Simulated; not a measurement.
**Rb3Sb2Au3: energies, forces and stress near the listed structure**

Aim: see how energy, forces, stress and gap of Rb3Sb2Au3 answer to moves of single atoms, further strains and shifts. Nothing is relaxed unless a step says so.

Computed with an electronic-structure code (DFT PBE, scalar-relativistic, plane waves, PAW, unless a step's input says otherwise).

1 further run of the same task is left out (set aside as unsound or not needed).

### 1 The system as given

It takes space group R-3m (No. 166, trigonal). Conventional cell: a = 6.443 Å, b = 6.443 Å, c = 21.690 Å, α = 90.00°, β = 90.00°, γ = 120.00°. Around Rb (site symmetry -3m) lie 6 Au at 4.07 Å and 6 Sb at 4.11 Å and 6 Rb at 4.16 Å. Rb (site symmetry 3m) is surrounded by 1 Rb at 3.53 Å and 4 Sb at 3.60 to 3.72 Å and 6 Au at 3.67 Å. Sb (site symmetry 3m) has 3 Au at 2.64 Å as nearest neighbours. Au (site symmetry 2/m) is surrounded by 2 Sb at 2.64 Å.

Coordinates:

```
Rb Sb Au
1.0
     3.22150    1.85993    7.23000
    -3.22150    1.85993    7.23000
     0.00000   -3.71987    7.23000
Rb Sb Au
3 2 3
Direct
  0.50000 0.50000 0.50000
  0.08130 0.08130 0.08130
  0.91870 0.91870 0.91870
  0.24710 0.24710 0.24710
  0.75290 0.75290 0.75290
  0.50000 0.50000 0.00000
  0.00000 0.50000 0.50000
  0.50000 0.00000 0.50000
```

The structure comes from the Crystallography Open Database.

### 2 Reference: the cell as listed

input.yaml

```yaml
crystal:
  lattice:
    - [3.2215, 1.8599338922, 7.23]
    - [-3.2215, 1.8599338922, 7.23]
    - [0.0, -3.7198677844, 7.23]
  atoms:
    - { symbol: Rb, position: [0.5, 0.5, 0.5] }
    - { symbol: Rb, position: [0.0813, 0.0813, 0.0813] }
    - { symbol: Rb, position: [0.9187, 0.9187, 0.9187] }
    - { symbol: Sb, position: [0.2471, 0.2471, 0.2471] }
    - { symbol: Sb, position: [0.7529, 0.7529, 0.7529] }
    - { symbol: Au, position: [0.5, 0.5, 0.0] }
    - { symbol: Au, position: [0.0, 0.5, 0.5] }
    - { symbol: Au, position: [0.5, 0.0, 0.5] }
basis:
  ecutwfc: 420
kpoints:
  mp_grid: { grid: [6, 6, 6] }
hamiltonian:
  xc: pbe
scf:
  occupations: { method: gaussian, width: 0.02 }
output:
  forces: true
  stress: true
  eigenvalues: true
  populations: true
  write_density: true
  write_potential: true
  elf: true
  volumetric_format: npy
```

On the command line:

```sh
$ dft run input.yaml --threads 1 --pin off --max-ram 2560MiB --backend cpu --events-out ev --progress --plain --runs-dir out
```

What it wrote, cut to the lines that bear on the results:

```text
Warning: RAYON_NUM_THREADS=1 ignored (pool sized by the plan → 1); use --threads N
[...]
Pseudopotentials: kind: paw
Pseudopotential: Rb, paw, valence charge 9, recommended cutoff 420 eV (normal), Rb.paw
Pseudopotential: Sb, paw, valence charge 15, recommended cutoff 420 eV (normal), Sb.paw
Pseudopotential: Au, paw, valence charge 19, recommended cutoff 420 eV (normal), Au.paw
Functional definition: PBE
[...]
Crystal: 8 atoms, lattice volume = 259.923 Å³
Basis set: ecut = 420 eV, 5113 PW (Γ), exchange–correlation on 120×120×120 points (8 copies of the dense FFT grid, shifted against one another)
Bands: 69, of which v1, the nominal top of the filled ones, is band 57 counted from 1 (56 counted from 0)
Symmetry: 12 space group operations
Space group: R-3m (ITA 166), of the structure as read, at distance tolerance 6.4e-5 Å
k-points: 32 of 216
[...]
SCF iter   1: F=—  HF=-62222.596171 eV  |F-HF|=—  |Δ(HF+E_count)|=         —  Δρ=1.08e-3  dr2=2.95e-3  ethr=1.77e-3  ⟨swp⟩=7.5  Hψ=9235  notcnv=0  defer=12
[...]
SCF iter   6: F=-62222.600318 eV  HF=-62222.600318 eV  |F-HF|=1.50e-8  |Δ(HF+E_count)|=   9.27e-7  Δρ=5.43e-6  dr2=8.20e-8  ethr=8.77e-11  ⟨swp⟩=15.1  Hψ=19719  notcnv=0
[...]
SCF converged after 6 iterations
Free energy (F): -62222.600318 eV
[...]
E sigma→0 (E₀):  -62222.600318 eV
Fermi energy:    8.707995 eV
[...]
--- Forces (eV/Å), atoms counted from 1 ---
  atom   1  Rb     0.00000000    -0.00000000     0.00000000
  atom   2  Rb     0.00000000    -0.00000000     0.06311481
  atom   3  Rb    -0.00000000     0.00000000    -0.06311481
  atom   4  Sb     0.00000000    -0.00000000    -0.78949626
  atom   5  Sb    -0.00000000     0.00000000     0.78949626
  atom   6  Au     0.00000000     0.00000000    -0.00000000
  atom   7  Au     0.00000000    -0.00000000     0.00000000
  atom   8  Au     0.00000000    -0.00000000     0.00000000
[...]
--- Stress (GPa, compression-positive) ---
        2.358376       0.000000       0.000000
        0.000000       2.358376       0.000000
        0.000000       0.000000       2.928280
  P = ⅓ Tr σ = 2.5483 GPa (25.483 kbar)
--- Band table (eV; the first three rows and the last of 32) ---
[...]
--- Löwdin populations: 8 sites ---
  site symbol       q [e]
     0     Rb      8.3367
     1     Rb      8.3741
     2     Rb      8.3741
     3     Sb     15.8745
     4     Sb     15.8745
     5     Au     18.8887
     6     Au     18.8887
     7     Au     18.8887
  spilling = 0.004387 (of n_electrons = 114.000000)
```

It took 38 s on 1 thread of Arm Neoverse V2, shared host; peak memory 0.78 GiB.

Site by site:

| atom | Löwdin electrons |
| --- | --- |
| Rb1 | 8.34 |
| Rb2 | 8.37 |
| Rb3 | 8.37 |
| Sb4 | 15.87 |
| Sb5 | 15.87 |
| Au6 | 18.89 |
| Au7 | 18.89 |
| Au8 | 18.89 |

The Löwdin counts miss 0.50 of the 114 electrons, which the atomic orbitals do not span, so they are no charges.

Axes a, b and c in the maps are those of this run's conventional cell (a, b, c = 6.443, 6.443, 21.690 Å).

Density in a lattice plane of the grid's cell (edges 6.44 and 21.69 Å, at 0.000 of the third edge), which holds Rb and Sb and Au.

Ten even steps from '0' (0.01 e/Å³) to '9' (21.16 e/Å³):
```
00000000
00000000
00000000
00000000
90000000
00000000
00000000
00000000
00000000
00000000
00000000
00000000
00000000
00000000
90000000
00000000
00000000
00000000
00000000
00017100
```
Columns run along the first of these edges and rows up along the second, over one cell in 8 and 20 even steps from the bottom left corner. Atoms in the plane (fractional): Rb at (0.00, 0.50), Rb at (0.00, 0.08), Rb at (0.00, 0.92), Sb at (0.00, 0.25), Sb at (0.00, 0.75), Au at (0.50, 0.00).

ELF in the same plane.

Ten even steps from ' ' (0.00) to '@' (0.88):
```
@@%%  ------  %%
++@@  --==--  @@
..              
++##++      ++##
  --++      ++--
--==----..----==
..::==--..--==::
  ..::::..::::..
%%==  ......  ==
  @@          @@
%%==  ......  ==
  ..::::..::::..
..::==--..--==::
--==----..----==
  --++      ++--
++##++      ++##
..              
++@@  --==--  @@
@@%%  ------  %%
    ::++@@++::  
```
Columns run along the first of these edges and rows up along the second, over one cell in 8 and 20 even steps from the bottom left corner. Atoms in the plane (fractional): Rb at (0.00, 0.50), Rb at (0.00, 0.08), Rb at (0.00, 0.92), Sb at (0.00, 0.25), Sb at (0.00, 0.75), Au at (0.50, 0.00).

Both are smooth fields of the valence electrons: close to the nuclei they are not physical.

Maxima of ELF outside the ion cores: 0.75 beside Sb, off the lines to its neighbours, 1.5 Å from Sb.

### 3 Changed: symmetry.detect false, occupations.width 0.005, dr2_threshold 1.0e-09

Edit input.yaml of step 2 so:

```diff
@@ -14,2 +14,3 @@
     - { symbol: Au, position: [0.5, 0.0, 0.5] }
+  symmetry: { detect: false }
 basis:
@@ -21,11 +22,7 @@
 scf:
-  occupations: { method: gaussian, width: 0.02 }
+  occupations: { method: gaussian, width: 0.005 }
+  convergence: { dr2_threshold: 1.0e-09 }
 output:
   forces: true
+  eigenvalues: true
   stress: true
-  eigenvalues: true
-  populations: true
-  write_density: true
-  write_potential: true
-  elf: true
-  volumetric_format: npy
```

On the command line:

```sh
$ dft run input.yaml --threads 1 --pin off --max-ram 2560MiB --backend cpu --events-out ev --progress --plain --runs-dir out
```

What it wrote:

```text
Warning: output.stress: scf.convergence.dr2_threshold = 1e-9 eV is looser than the 8e-10 eV advised for a printed stress (1e-10 eV for each atom of the cell: 8). What an SCF threshold leaves in a stress goes as its square root, and in the free energy as the threshold itself, and one threshold admits the most on a small cell: of the crystals measured, under no hybrid functional and no lock of the moments, on runs that ended without the residual-converged pass, on stresses that held no estimate of that error, the worst erred by over 100 MPa in a component at 1e-7 eV an atom and by under 5 at 1e-10. Set scf.convergence.dr2_threshold to 8e-10 eV or tighter. The threshold is an SCF's pass mark: one that does not reach it within its budget of iterations ends unconverged, or closes short of it on a stop that the run arms, and scf.convergence.dr2_threshold's page says what that costs each kind of run
Warning: RAYON_NUM_THREADS=1 ignored (pool sized by the plan → 1); use --threads N
Engine: dft, aarch64-unknown-linux-gnu
[... 5 set-up lines as earlier in the session ...]
  parameter kappa = 0.804
  parameter beta = 0.06672455060314922
  exchange = pbe_x(kappa = kappa, mu = beta*pi^2/3)
  correlation = pbe_c(beta = beta)
Crystal: 8 atoms, lattice volume = 259.923 Å³
Basis set: ecut = 420 eV, 5113 PW (Γ), exchange–correlation on 120×120×120 points (8 copies of the dense FFT grid, shifted against one another)
Bands: 69, of which v1, the nominal top of the filled ones, is band 57 counted from 1 (56 counted from 0)
Symmetry: 1 space group operations
k-points: 112 of 216 (time reversal used)
Non-local potential: Rb, projectors of the file, l = 0: 3, l = 1: 2, l = 2: 2
Non-local potential: Sb, projectors of the file, l = 0: 2, l = 1: 2, l = 2: 2, l = 3: 2
Non-local potential: Au, projectors of the file, l = 0: 3, l = 1: 2, l = 2: 2, l = 3: 1
PAW form: soft (Blöchl's): semilocal exchange-correlation on the pseudo side does not see the compensation charge
PAW one-centre angular grid: Rb, 110 points (default); XC on 64 Gauss nodes
PAW one-centre angular grid: Sb, 590 points (default); XC on 64 Gauss nodes
PAW one-centre angular grid: Au, 590 points (default); XC on 64 Gauss nodes
Initial density: superposition of atomic densities (neutral atoms: chi_scale 0, normalization atom), corrected by the library's trained network
Initial wavefunctions: pseudopotential atomic-orbital guess
Functional: x = pbe(κ = 0.804, μ = 0.2195149727645171), c = pbe(β = 0.06672455060314922)
SCF iter   1: F=—  HF=-62222.596295 eV  |F-HF|=—  |Δ(HF+E_count)|=         —  Δρ=1.09e-3  dr2=3.09e-3  ethr=1.77e-3  ⟨swp⟩=7.5  Hψ=32343  notcnv=0  defer=37
preconditioner: auto → Resta (q_TF=auto, 2.378 Å⁻¹)  ε∞=4.7  [insulator: Δε(μ)=1.107 eV  Ē_g=9.537 eV  σ=0.005 eV  W_gap=1.00  n_scr=64 (ndim 8)  ℏωp=18.4 eV  f_vac=0.072  D(μ)=0.00/eV (n_scr^D=0)  ε∞_Penn≈4.7]
SCF iter   2: F=—  HF=-62222.600187 eV  |F-HF|=—  |Δ(HF+E_count)|=   3.89e-3  Δρ=6.22e-4  dr2=9.60e-4  ethr=2.71e-6  ⟨swp⟩=3.0  Hψ=21018  notcnv=0  defer=733
SCF iter   3: F=—  HF=-62222.600484 eV  |F-HF|=—  |Δ(HF+E_count)|=   2.97e-4  Δρ=2.45e-4  dr2=2.11e-4  ethr=8.42e-7  ⟨swp⟩=2.4  Hψ=12502  notcnv=0  defer=397
automatic band count: iteration 3 solves 66 bands in place of 69: the levels show a gap, and the empty bands left out lie too high to hold charge; the band table lists the bands solved (type scf.n_extra_bands for more)
SCF iter   4: F=—  HF=-62222.600588 eV  |F-HF|=—  |Δ(HF+E_count)|=   1.04e-4  Δρ=5.87e-5  dr2=1.90e-5  ethr=1.85e-7  ⟨swp⟩=2.0  Hψ=10799  notcnv=0  defer=397
SCF iter   5: F=—  HF=-62222.600591 eV  |F-HF|=—  |Δ(HF+E_count)|=   3.55e-6  Δρ=2.53e-5  dr2=3.42e-6  ethr=1.67e-8  ⟨swp⟩=2.0  Hψ=11618  notcnv=0  defer=397
SCF iter   6: F=—  HF=-62222.600318 eV  |F-HF|=—  |Δ(HF+E_count)|=   2.74e-4  Δρ=4.67e-6  dr2=7.17e-8  ethr=3.00e-9  ⟨swp⟩=2.0  Hψ=12035  notcnv=0  defer=397
SCF iter   7: F=—  HF=-62222.600318 eV  |F-HF|=—  |Δ(HF+E_count)|=   4.87e-8  Δρ=2.00e-6  dr2=1.27e-8  ethr=6.29e-11  ⟨swp⟩=2.0  Hψ=12035  notcnv=0  defer=397
SCF iter   8: F=—  HF=-62222.600318 eV  |F-HF|=—  |Δ(HF+E_count)|=  6.69e-10  Δρ=7.22e-7  dr2=2.19e-9  ethr=1.11e-11  ⟨swp⟩=2.0  Hψ=12381  notcnv=0  defer=397
SCF iter   9: F=-62222.600318 eV  HF=-62222.600318 eV  |F-HF|=4.51e-10  |Δ(HF+E_count)|=  5.24e-10  Δρ=4.30e-7  dr2=6.42e-10  ethr=1.00e-12  ⟨swp⟩=10.8  Hψ=32120  notcnv=0
SCF 1 converged in 9 iterations: F = -62222.600318 eV  dr2 = 6.42e-10
SCF converged after 9 iterations
Free energy (F): -62222.600318 eV
Harris-Foulkes:  -62222.600318 eV  (|F-HF|=4.51e-10)
Internal energy: -62222.600318 eV  (E = F + TS)
E sigma→0 (E₀):  -62222.600318 eV
Fermi energy:    8.707807 eV
--- Per-component energies (eV) ---
  E_band       = -1797.949602
  E_kinetic    = 2814.675195
  E_local      = -16728.829929  (includes V_loc(G=0)·N_el)
  E_nonlocal   = 1466.565635
  E_hartree    = 7137.632761
  E_xc         = -1355.680614
  E_vxc        = -1432.729915  (∫ρ·V_xc dr)
  E_paw        = -46128.724044  (= ΣΔE_a)
  E_vpaw       = -2192.899728  (= ΣTr[D̂ρ^β])
  E_aug_tail   = 0.004267  (compensation charges beyond the density's cutoff)
  E_ewald      = -9428.243589
  E_smearing   = -0.000000  (= −TS)
  E_closure    = 0.000000  (closes the sum)
  Σ components = -62222.600318   (vs F -62222.600318, Δ=0.00e0)
--- Forces (eV/Å), atoms counted from 1 ---
  atom   1  Rb     0.00000001     0.00000000    -0.00000017
  atom   2  Rb    -0.00000011    -0.00000069     0.06309052
  atom   3  Rb     0.00000012     0.00000068    -0.06309065
  atom   4  Sb     0.00000042     0.00000247    -0.78948452
  atom   5  Sb    -0.00000042    -0.00000247     0.78948436
  atom   6  Au    -0.00000001     0.00000001    -0.00000096
  atom   7  Au     0.00000000     0.00000002    -0.00000095
  atom   8  Au    -0.00000001     0.00000000    -0.00000096
  max |Σ_I F_I| component: 3.32e-6 eV/Å
--- Stress (GPa, compression-positive) ---
        2.358285       0.000001      -0.000001
        0.000001       2.358273      -0.000005
       -0.000001      -0.000005       2.928197
  P = ⅓ Tr σ = 2.5483 GPa (25.483 kbar)
--- Band table (eV; the first three rows and the last of 112) ---
  k-point 0: bands = ["-96.6076", "-96.6067", "-96.6066", "-48.2304", "-48.2113", "-48.2113", "-48.0032", "-48.0031", "-47.9889", "-47.9699", "-47.9499", "-47.9499", "-19.7111", "-19.7111", "-19.7002", "-19.7002", "-19.6923", "-19.6905", "-19.6754", "-19.6754", "-19.6746", "-19.6746", "-19.4205", "-18.9839", "-18.9284", "-3.5719", "-3.5719", "-3.4924", "-3.4789", "-3.1096", "-3.1096", "-3.0731", "-3.0731", "-2.9052", "-1.6575", "-0.1641", "3.1091", "3.2488", "3.2488", "3.9236", "4.1617", "4.1617", "4.4899", "4.7498", "4.7498", "5.1050", "5.1050", "5.1634", "5.3977", "5.3978", "5.5883", "6.1101", "7.0399", "7.1077", "7.1077", "7.6305", "7.6305", "9.5626", "10.1677", "10.1677", "10.2749", "10.3395", "10.3395", "12.7714", "13.2472", "13.2472"]
  k-point 1: bands = ["-96.6076", "-96.6067", "-96.6067", "-48.2292", "-48.2123", "-48.2113", "-48.0031", "-48.0022", "-47.9897", "-47.9689", "-47.9512", "-47.9500", "-19.7110", "-19.7105", "-19.7010", "-19.7003", "-19.6921", "-19.6904", "-19.6755", "-19.6754", "-19.6747", "-19.6746", "-19.4203", "-18.9838", "-18.9285", "-3.5954", "-3.5756", "-3.4851", "-3.4640", "-3.1457", "-3.1213", "-3.0686", "-3.0608", "-2.9079", "-1.5444", "-0.2608", "3.2004", "3.3294", "3.3550", "4.0139", "4.1831", "4.2017", "4.5276", "4.7413", "4.7665", "4.9701", "5.0738", "5.1206", "5.3171", "5.3835", "5.4974", "5.9047", "6.5519", "6.9917", "7.1888", "7.5633", "7.6628", "9.8744", "10.2101", "10.3625", "10.6432", "10.6816", "10.7304", "12.5921", "13.0737", "13.0917"]
  k-point 2: bands = ["-96.6074", "-96.6068", "-96.6067", "-48.2262", "-48.2151", "-48.2112", "-48.0028", "-47.9998", "-47.9918", "-47.9659", "-47.9546", "-47.9504", "-19.7108", "-19.7089", "-19.7029", "-19.7005", "-19.6917", "-19.6904", "-19.6757", "-19.6752", "-19.6749", "-19.6748", "-19.4198", "-18.9835", "-18.9288", "-3.6291", "-3.5828", "-3.4946", "-3.4223", "-3.2101", "-3.1383", "-3.0579", "-3.0430", "-2.9136", "-1.2794", "-0.4951", "3.4002", "3.5213", "3.6390", "4.1938", "4.2876", "4.3053", "4.6204", "4.6348", "4.7130", "4.8118", "4.9139", "5.1102", "5.1197", "5.3101", "5.3284", "5.5118", "5.7849", "6.9470", "7.2825", "7.5055", "7.5129", "10.0155", "10.8808", "11.0173", "11.2577", "11.4664", "11.5946", "11.9549", "12.8218", "12.8679"]
  k-point 111: bands = ["-96.6076", "-96.6067", "-96.6066", "-48.2304", "-48.2113", "-48.2113", "-48.0032", "-48.0031", "-47.9889", "-47.9699", "-47.9499", "-47.9499", "-19.7108", "-19.7108", "-19.7005", "-19.7005", "-19.6933", "-19.6895", "-19.6755", "-19.6755", "-19.6745", "-19.6745", "-19.4204", "-18.9821", "-18.9303", "-3.5698", "-3.5698", "-3.4928", "-3.4703", "-3.1498", "-3.1498", "-3.0353", "-3.0353", "-2.9505", "-1.5515", "-0.2806", "3.1713", "3.2636", "3.2636", "4.1343", "4.1662", "4.1662", "4.4776", "4.7640", "4.7640", "5.1135", "5.1135", "5.1631", "5.3989", "5.3989", "5.7402", "6.1101", "6.3312", "6.8830", "6.8830", "7.7525", "7.7525", "9.2646", "9.8949", "9.8949", "11.5913", "11.5913", "11.7777", "11.7777", "11.7863", "12.8426"]
```

Wall time 2.8 min (1 thread of Arm Neoverse V2, shared host); peak memory 1.4 GiB.

| run | ending | energy change | pressure (GPa) | gap (eV) | force (eV/Å) | cycles | time |
| --- | --- | --- | --- | --- | --- | --- | --- |
| step 2 | converged | 0 | 2.5 | 1.11 | 0.79 | 6 | 38 s |
| variant | converged | 0.0 meV/atom (σ→0) | 2.5 | 1.11 | 0.79 | 9 | 2.8 min |

The changed input (use of symmetry, smearing and convergence setting) leaves the energy the same to the digits printed.

[end of part 1 of 2]
